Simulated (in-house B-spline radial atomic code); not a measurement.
# Bi²²⁺: excited configurations

How much energy does it take to promote electrons of Bi²²⁺ to other shells? Each configuration is solved by itself and compared with the reference.

Method: Dirac-Hartree-Fock, average of configuration, Fermi nucleus, basis-set limit. Code: in-house B-spline radial atomic code version 1.

## (1) The atom as given

| Quantity | Value |
| --- | --- |
| element | bismuth (Z = 83) |
| charge | +22 |
| electrons | 61 |
| configuration | [Kr] 4d10 4f13 5s2 |
| Hamiltonian | Dirac-Coulomb |
| nucleus | Fermi, rms radius 5.521 fm |

Outer shells as boxes (Hund's rule):

[Kr] 4d10 4f13 5s2
```
[Kr] core
4d [↑↓][↑↓][↑↓][↑↓][↑↓]
4f [↑↓][↑↓][↑↓][↑↓][↑↓][↑↓][↑ ]
5s [↑↓]
```

The boxes draw the filling by Hund's rule, which heavy ions in jj coupling don't follow; these runs average over all states of the configuration.

The run's settings:

```ini
Z = 83
electrons = 61.0
configuration = [Kr] 4d10 4f13 5s2
hamiltonian = dirac
method = hf
spin_polarised = False
nucleus = fermi
rms_radius = 5.5211
mass_number = 209
atomic_mass = 208.980398599
speed_of_light = 137.035999084
```

The reference is known from an earlier run: -21373.313385 hartree in all. Up to eight levels, counted from the top:

| orbital | occupation | energy (eV) | <r> (bohr) |
| --- | --- | --- | --- |
| 4s1/2 | 2 | -1508.41 | 0.3739 |
| 4p1/2 | 2 | -1373.89 | 0.3750 |
| 4p3/2 | 4 | -1239.54 | 0.4062 |
| 4d3/2 | 4 | -1022.10 | 0.4068 |
| 4d5/2 | 6 | -996.42 | 0.4168 |
| 4f5/2 | 5.57143 | -715.01 | 0.4121 |
| 4f7/2 | 7.42857 | -708.98 | 0.4170 |
| 5s1/2 | 2 | -643.47 | 0.7518 |

## (2) Configuration [Kr] 4d10 4f11 5s2 5d1 6g1

Settings: those of step 1 with these lines changed.

```diff
@@ -2,3 +2,3 @@
 electrons = 61.0
-configuration = [Kr] 4d10 4f13 5s2
+configuration = [Kr] 4d10 4f11 5s2 5d1 6g1
 hamiltonian = dirac
```

Results of the run (chosen fields of its result record, rounded):

```text
{
  "status": "converged",
  "scf [iteration, energy, orbital gradient]": [
    [1, -21186.4883609, 4.67],
    [2, -21313.3565276, 2.21],
    [3, -21342.8567232, 0.657],
    [4, -21345.7678705, 0.206],
    [5, -21345.9759192, 0.0815],
    [6, -21346.0302587, 0.00317],
    [7, -21346.0302967, 0.000226],
    [8, -21346.0302968, 2.34e-05],
    [9, -21346.0302968, 5.22e-07]
  ],
  "energy [hartree]": {"total": -21346.0302968, "kinetic": 24956.136156, "nuclear": -52732.2337451, "coulomb": 6791.88780496, "exact_exchange": -361.820512666},
  "breit [hartree]": {"gaunt": 28.77917, "retardation": -3.043766, "frequency_dependence": -0.5960105},
  "qed [hartree]": {"self_energy": 22.03603, "uehling": -4.752642, "wichmann_kroll": 0.2223629},
  "recoil [hartree]": 0.03355763,
  "total_with_corrections [hartree]": -21303.3515895,
  "orbitals [hartree, bohr; first row names the columns]": [
    ["name", "occ", "eps", "<r>"],
    ["1s1/2", 2.0, -3372.5733, 0.015794],
    ["2s1/2", 2.0, -630.38832, 0.065743],
    ["2p1/2", 2.0, -605.49478, 0.053952],
    ["2p3/2", 4.0, -520.10024, 0.062953],
    ["3s1/2", 2.0, -171.97751, 0.17052],
    ["3p1/2", 2.0, -160.78668, 0.16131],
    ["3p3/2", 4.0, -141.37876, 0.17753],
    ["3d3/2", 4.0, -123.33029, 0.15429],
    ["3d5/2", 6.0, -119.25235, 0.15921],
    ["4s1/2", 2.0, -57.314879, 0.37154],
    ["4p1/2", 2.0, -52.352556, 0.37226],
    ["4p3/2", 4.0, -47.322606, 0.4027],
    ["4d3/2", 4.0, -39.296506, 0.40186],
    ["4d5/2", 6.0, -38.327717, 0.41149],
    ["4f5/2", 4.7143, -28.114657, 0.40216],
    ["4f7/2", 6.2857, -27.883118, 0.40673],
    ["5s1/2", 2.0, -24.633911, 0.7377],
    ["5d3/2", 0.4, -18.335918, 0.85982],
    ["5d5/2", 0.6, -18.076095, 0.87301],
    ["6g7/2", 0.44444, -7.7401495, 1.7605],
    ["6g9/2", 0.55556, -7.7386947, 1.7613]
  ],
  "sum_r [bohr^k]": {"-1": 635.3928, "1": 19.20032, "2": 11.55566},
  "energy_minus_base [hartree]": 27.283088,
  "energy_minus_base_with_corrections [hartree]": 27.2941952
}
```

Run time: 1.1 s. Hardware: 1 thread, shared host.

energy_minus_base is the energy less that of the reference run.

## (3) Run with [Kr] 4d10 4f11 5s2 5p1 5d1

Settings: those of step 2 with these lines changed.

```diff
@@ -2,3 +2,3 @@
 electrons = 61.0
-configuration = [Kr] 4d10 4f11 5s2 5d1 6g1
+configuration = [Kr] 4d10 4f11 5s2 5p1 5d1
 hamiltonian = dirac
```

Main fields:

```text
{
  "status": "converged",
  "scf [iteration, energy, orbital gradient]": [
    [1, -21202.8925442, 4.79],
    [2, -21325.9807498, 2.31],
    [3, -21356.6844744, 0.658],
    [4, -21359.6122342, 0.2],
    [5, -21359.8111078, 0.0874],
    [6, -21359.8657163, 0.00327],
    [7, -21359.8657554, 0.000241],
    [8, -21359.8657555, 2.77e-05],
    [9, -21359.8657555, 6.64e-07]
  ],
  "energy [hartree]": {"total": -21359.8657555, "kinetic": 24971.7323118, "nuclear": -52798.5035894, "coulomb": 6829.37612343, "exact_exchange": -362.470601289},
  "breit [hartree]": {"gaunt": 28.80674, "retardation": -3.048057, "frequency_dependence": -0.5970188},
  "qed [hartree]": {"self_energy": 22.03754, "uehling": -4.752574, "wichmann_kroll": 0.2223629},
  "recoil [hartree]": 0.03356239,
  "total_with_corrections [hartree]": -21317.1631955,
  "orbitals [hartree, bohr; first row names the columns]": [
    ["name", "occ", "eps", "<r>"],
    ["1s1/2", 2.0, -3371.7905, 0.015794],
    ["2s1/2", 2.0, -629.67148, 0.065745],
    ["2p1/2", 2.0, -604.76881, 0.053954],
    ["2p3/2", 4.0, -519.38333, 0.062956],
    ["3s1/2", 2.0, -171.32595, 0.17054],
    ["3p1/2", 2.0, -160.13416, 0.16133],
    ["3p3/2", 4.0, -140.73257, 0.17755],
    ["3d3/2", 4.0, -122.66876, 0.15433],
    ["3d5/2", 6.0, -118.59301, 0.15924],
    ["4s1/2", 2.0, -56.737676, 0.37173],
    ["4p1/2", 2.0, -51.779186, 0.37248],
    ["4p3/2", 4.0, -46.757336, 0.40305],
    ["4d3/2", 4.0, -38.720674, 0.40247],
    ["4d5/2", 6.0, -37.754248, 0.41213],
    ["4f5/2", 4.7143, -27.534612, 0.4033],
    ["4f7/2", 6.2857, -27.303902, 0.40789],
    ["5s1/2", 2.0, -24.282407, 0.74137],
    ["5p1/2", 0.33333, -22.510916, 0.76338],
    ["5p3/2", 0.66667, -21.128917, 0.81211],
    ["5d3/2", 0.4, -17.977661, 0.86663],
    ["5d5/2", 0.6, -17.724001, 0.88026]
  ],
  "sum_r [bohr^k]": {"-1": 636.1912, "1": 18.27134, "2": 8.772111},
  "energy_minus_base [hartree]": 13.4476293,
  "energy_minus_base_with_corrections [hartree]": 13.4825892
}
```

It took 0.9 s on 1 thread, shared host.

## (4) The excitation energies

| net move | configuration | energy above the reference (eV) | with Breit, QED, recoil (eV) | largest <r> (bohr) |
| --- | --- | --- | --- | --- |
| 2×4f → 5d, 5p | [Kr] 4d10 4f11 5s2 5p1 5d1 | 365.93 | 366.88 | 0.880 |
| 2×4f → 5d, 6g | [Kr] 4d10 4f11 5s2 5d1 6g1 | 742.41 | 742.71 | 1.76 |

The lowest of them is 2×4f → 5d, 5p at 365.93 eV and the highest 2×4f → 5d, 6g at 742.41 eV. 1 of them lies more than 2 % above the ionisation threshold that Koopmans' theorem gives (643.47 eV), where such states can decay by emitting an electron. These are averages over configurations, without correlation, not spectroscopic levels.
